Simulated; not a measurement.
# Rb2O3: from the listed structure to its properties, part 3 of 4

The task, for Rb2O3: relax cell and atoms and see whether it has a gap, which orbitals make up the states near it and how charge is shared.

DFT PBEsol, scalar-relativistic, plane waves, PAW. Earlier steps stand in the parts before.

## Step 4: Relaxing cell and atoms

input.yaml reads:

```yaml
crystal:
  lattice:
    - [-4.5724127989, 4.5724127989, 4.5724127989]
    - [4.5724127989, -4.5724127989, 4.5724127989]
    - [4.5724127989, 4.5724127989, -4.5724127989]
  atoms:
    - { symbol: Rb, position: [0.8957858543, 0.8957858543, 0.8957858543] }
    - { symbol: Rb, position: [0.1042141457, 0.5, 0.0] }
    - { symbol: Rb, position: [0.5, 0.0, 0.6042141457] }
    - { symbol: Rb, position: [0.0, 0.1042141457, 0.5] }
    - { symbol: Rb, position: [0.6042141457, 0.5, 0.0] }
    - { symbol: Rb, position: [0.3957858543, 0.3957858543, 0.3957858543] }
    - { symbol: Rb, position: [0.0, 0.6042141457, 0.5] }
    - { symbol: Rb, position: [0.5, 0.0, 0.1042141457] }
    - { symbol: O, position: [0.25, 0.200530991, 0.950530991] }
    - { symbol: O, position: [0.799469009, 0.25, 0.049469009] }
    - { symbol: O, position: [0.75, 0.299469009, 0.549469009] }
    - { symbol: O, position: [0.700530991, 0.75, 0.450530991] }
    - { symbol: O, position: [0.950530991, 0.25, 0.200530991] }
    - { symbol: O, position: [0.049469009, 0.799469009, 0.25] }
    - { symbol: O, position: [0.549469009, 0.75, 0.299469009] }
    - { symbol: O, position: [0.450530991, 0.700530991, 0.75] }
    - { symbol: O, position: [0.75, 0.450530991, 0.700530991] }
    - { symbol: O, position: [0.200530991, 0.950530991, 0.25] }
    - { symbol: O, position: [0.25, 0.049469009, 0.799469009] }
    - { symbol: O, position: [0.299469009, 0.549469009, 0.75] }
basis:
  ecutwfc: 420
kpoints:
  mp_grid: { grid: [6, 6, 6] }
hamiltonian:
  xc: pbesol
scf:
  occupations: { method: gaussian, width: 0.1 }
output:
  forces: true
  stress: true
  eigenvalues: true
relax:
  adjacent_minimum: "off"
  f_tol: 0.005
  max_steps: 80
  cell: { stress_tol: 0.05 }
```

Launch:

```
$ dft run input.yaml --threads 8 --pin off --max-ram 22528MiB --backend cpu --events-out ev --progress --plain --runs-dir out
```

The log of the run:

```text
Warning: RAYON_NUM_THREADS=8 ignored (pool sized by the plan → 8); use --threads N
Engine: dft, x86_64-unknown-linux-gnu
Pseudopotentials: kind: paw
Pseudopotential: Rb, paw, valence charge 9, recommended cutoff 420 eV (normal), Rb.paw
Pseudopotential: O, paw, valence charge 6, recommended cutoff 420 eV (normal), O.paw
Functional definition: PBEsol
  exchange = pbesol_x
  correlation = pbesol_c
Crystal: 20 atoms, lattice volume = 382.381 Å³
Basis set: ecut = 420 eV, 7419 PW (Γ), exchange–correlation on 108×108×108 points (8 copies of the dense FFT grid, shifted against one another)
Bands: 92, of which v1, the nominal top of the filled ones, is band 72 counted from 1 (71 counted from 0)
Symmetry: 24 space group operations
Space group: I-43d (ITA 220), of the structure as read, at distance tolerance 7.3e-5 Å
k-points: 16 of 216 (time reversal used)
Non-local potential: Rb, projectors of the file, l = 0: 3, l = 1: 2, l = 2: 2
Non-local potential: O, projectors of the file, l = 0: 2, l = 1: 2, l = 2: 1
PAW form: soft (Blöchl's): semilocal exchange-correlation on the pseudo side does not see the compensation charge
PAW frozen core: Rb, regenerated for the run's functional, and the local potential with it (the file was generated under x = pbe(κ = 0.804, μ = 0.2195149727645171), c = pbe(β = 0.06672455060314922))
PAW frozen core: O, regenerated for the run's functional, and the local potential with it (the file was generated under x = pbe(κ = 0.804, μ = 0.2195149727645171), c = pbe(β = 0.06672455060314922))
PAW one-centre angular grid: Rb, 110 points (default); XC on 64 Gauss nodes
PAW one-centre angular grid: O, 110 points (default); XC on 64 Gauss nodes
Initial density: superposition of atomic densities (neutral atoms: chi_scale 0, normalization atom), corrected by the library's trained network
Initial wavefunctions: pseudopotential atomic-orbital guess
Functional: x = pbesol(κ = 0.804, μ = 0.12345679012345678), c = pbesol(β = 0.046)
SCF iter   1: F=—  HF=-32454.394021 eV  |F-HF|=—  |Δ(HF+E_count)|=         —  Δρ=1.35e-2  dr2=6.55e-1  ethr=1.77e-3  ⟨swp⟩=6.1  Hψ=6343  notcnv=0  defer=125
preconditioner: auto → LDOS  [metal: Δε(μ)=0.002 eV  Ē_g=12.320 eV  σ=0.100 eV  W_gap=0.01  n_scr=78 (ndim 8)  ℏωp=20.5 eV  f_vac=0.054  D(μ)=56.16/eV (n_scr^D=934)  β→1.0]
SCF iter   2: F=—  HF=-32454.269645 eV  |F-HF|=—  |Δ(HF+E_count)|=   1.24e-1  Δρ=6.41e-3  dr2=2.29e-1  ethr=4.55e-4  ⟨swp⟩=2.7  Hψ=2145  notcnv=0  defer=191
SCF iter   3: F=—  HF=-32454.235488 eV  |F-HF|=—  |Δ(HF+E_count)|=   3.42e-2  Δρ=3.71e-3  dr2=5.64e-2  ethr=1.59e-4  ⟨swp⟩=2.2  Hψ=1696  notcnv=0  defer=191
SCF iter   4: F=—  HF=-32454.227566 eV  |F-HF|=—  |Δ(HF+E_count)|=   7.92e-3  Δρ=6.70e-4  dr2=1.84e-3  ethr=3.92e-5  ⟨swp⟩=2.1  Hψ=2265  notcnv=0  defer=191
SCF iter   5: F=—  HF=-32454.227888 eV  |F-HF|=—  |Δ(HF+E_count)|=   3.23e-4  Δρ=1.90e-4  dr2=1.56e-4  ethr=1.28e-6  ⟨swp⟩=2.0  Hψ=2431  notcnv=0  defer=191
SCF iter   6: F=—  HF=-32454.227932 eV  |F-HF|=—  |Δ(HF+E_count)|=   4.36e-5  Δρ=4.04e-5  dr2=7.59e-6  ethr=1.08e-7  ⟨swp⟩=2.3  Hψ=2271  notcnv=0  defer=191
SCF iter   7: F=—  HF=-32454.227762 eV  |F-HF|=—  |Δ(HF+E_count)|=   1.70e-4  Δρ=1.09e-5  dr2=6.19e-7  ethr=5.27e-9  ⟨swp⟩=2.0  Hψ=2336  notcnv=0  defer=191
SCF iter   8: F=-32454.227763 eV  HF=-32454.227763 eV  |F-HF|=2.04e-8  |Δ(HF+E_count)|=   7.21e-7  Δρ=3.95e-6  dr2=4.42e-8  ethr=6.94e-11  ⟨swp⟩=15.4  Hψ=8910  notcnv=0
SCF 1 converged in 8 iterations: F = -32454.227763 eV  dr2 = 4.42e-8
relax step   1: F+E_penalty+E_count = -32454.22776291 eV  Δ(F+E_penalty+E_count) = +0.000e0 eV  max|allowed force component| = 4.566e-4 eV/Å  Δτ_max = 0.0000 Å  P = -0.176 GPa  Ω = 382.381 Å³  (8 SCF iters, dr2 threshold 1.00e-7 eV, accepted)
[... 14 lines left out ...]
relax step   2: F+E_penalty+E_count = -32454.23888717 eV  Δ(F+E_penalty+E_count) = -1.112e-2 eV  max|allowed force component| = 1.769e-2 eV/Å  Δτ_max = 0.0030 Å  P = +0.171 GPa  Ω = 378.066 Å³  energy of the carried Pulay correction = +1.127e-2 eV  (7 SCF iters, dr2 threshold 7.78e-8 eV, rejected (line search))
[... 13 lines left out ...]
relax step   3: F+E_penalty+E_count = -32454.23438160 eV  Δ(F+E_penalty+E_count) = -6.619e-3 eV  max|allowed force component| = 4.663e-3 eV/Å  Δτ_max = 0.0017 Å  P = -0.007 GPa  Ω = 380.286 Å³  energy of the carried Pulay correction = +5.455e-3 eV  (9 SCF iters, accepted)
[... 10 lines left out ...]
relax step   4: F+E_penalty+E_count = -32454.22908075 eV  Δ(F+E_penalty+E_count) = +5.301e-3 eV  max|allowed force component| = 4.581e-3 eV/Å  Δτ_max = 0.0000 Å  P = -0.030 GPa  Ω = 380.286 Å³  stress off target by 2.98e-2 GPa  SCF on the basis re-selected at this cell (its energy is not comparable with the rows above)  (6 SCF iters)
basis re-selected at this cell: Δ(F+E_penalty+E_count) = +5.301e-3 eV, ΔP = -0.023 GPa vs the last step (what re-selecting the basis moved, of the pressure what is left beyond the Pulay correction that the steps carried, after the strain that the cell walked since its last selection, with what the two solves' SCF thresholds leave and, on support functions, any second-order correction that the steps lacked; it is no measure of the basis error at this ecutwfc). This SCF's stress stands 2.98e-2 GPa from its target on what of the cell is left free (relax.cell.stress_tol is 5.00e-2 GPa) and its largest allowed force component is 4.58e-3 eV/Å (relax.f_tol is 5.00e-3 eV/Å): within both
SCF converged after 6 iterations
Free energy (F): -32454.229081 eV
Harris-Foulkes:  -32454.229081 eV  (|F-HF|=1.09e-11)
Internal energy: -32453.943215 eV  (E = F + TS)
E sigma→0 (E₀):  -32454.086148 eV
Entropy (-TS):   -0.285865 eV (-14.293 meV/atom)
Fermi energy:    5.347976 eV
--- Per-component energies (eV) ---
  E_band       = -746.952191
  E_kinetic    = 3623.167763
  E_local      = -8849.259623  (includes V_loc(G=0)·N_el)
  E_nonlocal   = 1981.225153
  E_hartree    = 2712.689549
  E_xc         = -1904.316502
  E_vxc        = -2206.252323  (∫ρ·V_xc dr)
  E_paw        = -22372.245907  (= ΣΔE_a)
  E_vpaw       = -721.239616  (= ΣTr[D̂ρ^β])
  E_aug_tail   = 0.027718  (compensation charges beyond the density's cutoff)
  E_ewald      = -7646.644187
  E_core_change = 1.412821  (= ΣΔE_core)
  E_smearing   = -0.285865  (= −TS)
  E_closure    = -0.000000  (closes the sum)
  Σ components = -32454.229081   (vs F -32454.229081, Δ=0.00e0)
--- Forces (eV/Å), atoms counted from 1 ---
  atom   1  Rb    -0.00016849    -0.00016849    -0.00016849
  atom   2  Rb    -0.00016849     0.00016849     0.00016849
  atom   3  Rb     0.00016849     0.00016849    -0.00016849
  atom   4  Rb     0.00016849    -0.00016849     0.00016849
  atom   5  Rb    -0.00016849     0.00016849     0.00016849
  atom   6  Rb    -0.00016849    -0.00016849    -0.00016849
  atom   7  Rb     0.00016849    -0.00016849     0.00016849
  atom   8  Rb     0.00016849     0.00016849    -0.00016849
  atom   9  O     -0.00458124     0.00000000    -0.00000000
  atom  10  O      0.00000000     0.00458124     0.00000000
  atom  11  O      0.00458124    -0.00000000    -0.00000000
  atom  12  O     -0.00000000    -0.00458124     0.00000000
  atom  13  O      0.00000000    -0.00458124     0.00000000
  atom  14  O      0.00000000    -0.00000000     0.00458124
  atom  15  O      0.00000000     0.00458124    -0.00000000
  atom  16  O     -0.00000000     0.00000000    -0.00458124
  atom  17  O     -0.00458124    -0.00000000     0.00000000
  atom  18  O      0.00000000     0.00000000    -0.00458124
  atom  19  O      0.00458124     0.00000000     0.00000000
  atom  20  O     -0.00000000    -0.00000000     0.00458124
  max |Σ_I F_I| component: 2.44e-17 eV/Å
--- Stress (GPa, compression-positive) ---
       -0.029767       0.000000      -0.000000
        0.000000      -0.029767       0.000000
        0.000000       0.000000      -0.029767
  P = ⅓ Tr σ = -0.0298 GPa (-0.298 kbar)
--- Band table (eV; the first three rows and the last of 16) ---
  k-point 0: bands = ["-20.6836", "-20.5485", "-20.5423", "-20.5423", "-20.5423", "-20.5277", "-20.5277", "-20.5277", "-16.8021", "-16.8021", "-16.8021", "-16.7914", "-16.7914", "-16.7352", "-8.9836", "-8.6797", "-8.6797", "-8.6306", "-8.6306", "-8.6306", "-5.1827", "-5.1827", "-5.1827", "-4.9906", "-4.9906", "-4.9906", "-4.9400", "-4.9400", "-4.8267", "-4.8267", "-4.7746", "-4.7746", "-4.7746", "-4.5900", "-4.5900", "-4.5900", "-4.4952", "-4.4873", "-4.4873", "-4.4873", "-4.4665", "-4.4665", "-4.4665", "-4.4524", "-0.8116", "-0.5468", "-0.5468", "-0.3880", "-0.3880", "-0.3880", "0.7019", "0.7019", "0.7019", "0.7072", "0.7072", "0.7072", "0.7991", "0.7991", "0.7991", "0.8595", "0.8595", "0.8595", "4.8857", "4.8857", "4.8857", "5.2962", "5.2962", "5.2962", "5.3019", "5.3019", "5.3019", "5.3524", "5.3524", "5.3524", "8.7918", "10.1215", "10.1215", "10.1215", "10.3743", "10.3743", "10.5836", "10.6810", "10.6810", "10.6810", "11.0630", "11.0630", "11.9731", "11.9731", "12.0384", "12.0384", "12.0384", "12.1185"]
[... 3 lines left out ...]
--- Relaxed structure (3 steps of the walk, 2 accepted, 1 SCFs on fresh bases) ---
  F+E_penalty+E_count = -32454.22908075 eV   max|allowed force component| = 4.581e-3 eV/Å   (the final SCF, on the basis selected at the relaxed cell)
  cell:  # Å, volume = 380.2855 Å³
    - [-4.564045203137472, 4.564045203137472, 4.564045203137472]
    - [4.564045203137472, -4.564045203137472, 4.564045203137472]
    - [4.564045203137472, 4.564045203137472, -4.564045203137472]
  atoms:
    - { symbol: Rb, position: [0.8955740393613377, 0.8955740393613377, 0.8955740393613377] }
    - { symbol: Rb, position: [0.10442596063866222, 0.5, 0.0] }
    - { symbol: Rb, position: [0.5, 0.0, 0.6044259606386622] }
    - { symbol: Rb, position: [0.0, 0.10442596063866222, 0.5] }
    - { symbol: Rb, position: [0.6044259606386622, 0.5, 0.0] }
    - { symbol: Rb, position: [0.39557403936133784, 0.39557403936133784, 0.39557403936133784] }
    - { symbol: Rb, position: [0.0, 0.6044259606386622, 0.5] }
    - { symbol: Rb, position: [0.5, 0.0, 0.10442596063866222] }
    - { symbol: O, position: [0.25, 0.20065974184169422, 0.9506597418416942] }
    - { symbol: O, position: [0.7993402581583056, 0.24999999999999997, 0.0493402581583057] }
    - { symbol: O, position: [0.75, 0.2993402581583058, 0.5493402581583057] }
    - { symbol: O, position: [0.7006597418416944, 0.7500000000000001, 0.4506597418416942] }
    - { symbol: O, position: [0.9506597418416942, 0.25, 0.20065974184169422] }
    - { symbol: O, position: [0.0493402581583057, 0.7993402581583057, 0.25] }
    - { symbol: O, position: [0.5493402581583057, 0.75, 0.2993402581583058] }
    - { symbol: O, position: [0.45065974184169433, 0.7006597418416943, 0.75] }
    - { symbol: O, position: [0.75, 0.4506597418416942, 0.7006597418416942] }
    - { symbol: O, position: [0.20065974184169422, 0.9506597418416942, 0.25] }
    - { symbol: O, position: [0.25, 0.0493402581583057, 0.7993402581583057] }
    - { symbol: O, position: [0.2993402581583058, 0.5493402581583057, 0.75] }
```

Wall time 59 s (8 threads of Intel Xeon at 2.50GHz (Skylake/Cascade Lake), shared host); peak memory 1.7 GiB.

The steps of the relaxation:

| step | E - E(step 1) (eV/cell) | largest force component (eV/Å) | pressure (GPa) | volume (Å³) |
| --- | --- | --- | --- | --- |
| 1 | 0.0000 | 0.0005 | -0.18 | 382.38 |
| 2 | -0.0111 | 0.0177 | 0.17 | 378.07 |
| 3 | -0.0066 | 0.0047 | -0.01 | 380.29 |
| 4 | -0.0013 | 0.0046 | -0.03 | 380.29 |

Step 1 is the start. Step 4 repeats the geometry before it on a plane-wave basis chosen anew for that cell, so its energy need not be comparable with the rows above. Step 2 was tried and not accepted. The walk judges its steps with a correction for the finite basis (Pulay term) that this column leaves out, so accepted steps can climb here and lower ones be refused.

Lengths and angles in the start's conventional setting:

|  | before | after | change |
| --- | --- | --- | --- |
| a (Å) | 9.145 | 9.128 | -0.2 % |
| b (Å) | 9.145 | 9.128 | -0.2 % |
| c (Å) | 9.145 | 9.128 | -0.2 % |
| volume (Å³/atom) | 19.12 | 19.01 | -0.5 % |
| shortest distance (Å) | 1.381 | 1.381 | 0.0 % |
| space group (0.01 Å) | I-43d | I-43d | same |

Forces and stress were held to the start's 24 operations: a distortion of lower symmetry was not tested.

(Continued in part 4 of 4.)
